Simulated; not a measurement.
Task: the levels without and with spin-orbit coupling of Cs, space group C2/m, with the DFT code, driven from Python. Give the script and its output. Settings (first run): LDA, PAW, the default cutoff (420 eV here), 7×7×7 k-points, Methfessel-Paxton smearing of 0.15 eV.

```xyz
1
Lattice="3.0190 -4.3381 0.0000 3.0190 4.3381 0.0000 -2.5749 0.0000 4.4139" Properties=species:S:1:pos:R:3 pbc="T T T"
Cs   -1.2875    0.0000    2.2069
```

`run_soc.py`
```python
import dft as az

lattice = az.Lattice.of(
    (3.01901, -4.33813, 0.0),
    (3.01901, 4.33813, 0.0),
    (-2.57494, 0.0, 4.41389),
)
sites = [
    ('Cs', (0.0, 0.0, 0.5)),
]
system = az.Crystal(lattice=lattice)
for symbol, position in sites:
    system = system.atom(symbol, position)

job = system.calculation()
job = job.functional('lda')
job = job.kpoints(spacing=0.22)
job = job.occupations('methfessel_paxton', width=0.15)
job = job.band_table()
for label, variant in (('scalar-relativistic', job), ('spin-orbit', job.spin(soc=True))):
    rep = variant.run(threads=1, backend='cpu').report
    zero = rep['band_edges_ev'][0] if rep.get('band_edges_ev') else rep['fermi_energy_ev']
    near = [round(e - zero, 3) for e in rep['eigenvalues_ev'][0] if abs(e - zero) < 3]
    print(label)
    print('  band edges (eV):', [round(e, 3) for e in rep.get('band_edges_ev') or []] or 'none reported')
    print('  levels at k =', rep['kpoints_frac'][0], 'within 3 eV of the zero:', near)
```

```console
$ python run_soc.py
DeckWarning: basis.ecutwfc = 420 eV, auto-derived from the records' recommended cutoffs: set by Cs (normal level)
scalar-relativistic
  band edges (eV): none reported
  levels at k = [0.0, 0.0, 0.0] within 3 eV of the zero: [-1.693, 2.169, 2.331, 2.633]
spin-orbit
  band edges (eV): none reported
  levels at k = [0.0, 0.0, 0.0] within 3 eV of the zero: [-1.691, -1.691, 2.17, 2.17, 2.331, 2.331, 2.637, 2.637]
```
(Warnings from the package without file and line, repeats left out.)

Reading the output:
- The computed bands are complete only to about 2.6 eV above the Fermi level.
- This isn't the structure that Cs takes at ambient conditions.
- Levels are Kohn-Sham eigenvalues on this mesh.
- With spin-orbit coupling each level holds one electron and, with inversion or at time-reversal points, comes in pairs; a window in energy can cut a split set.
- The whole script took 21 s on 1 thread of Arm Neoverse V2 (shared host), peak memory 0.74 GiB.
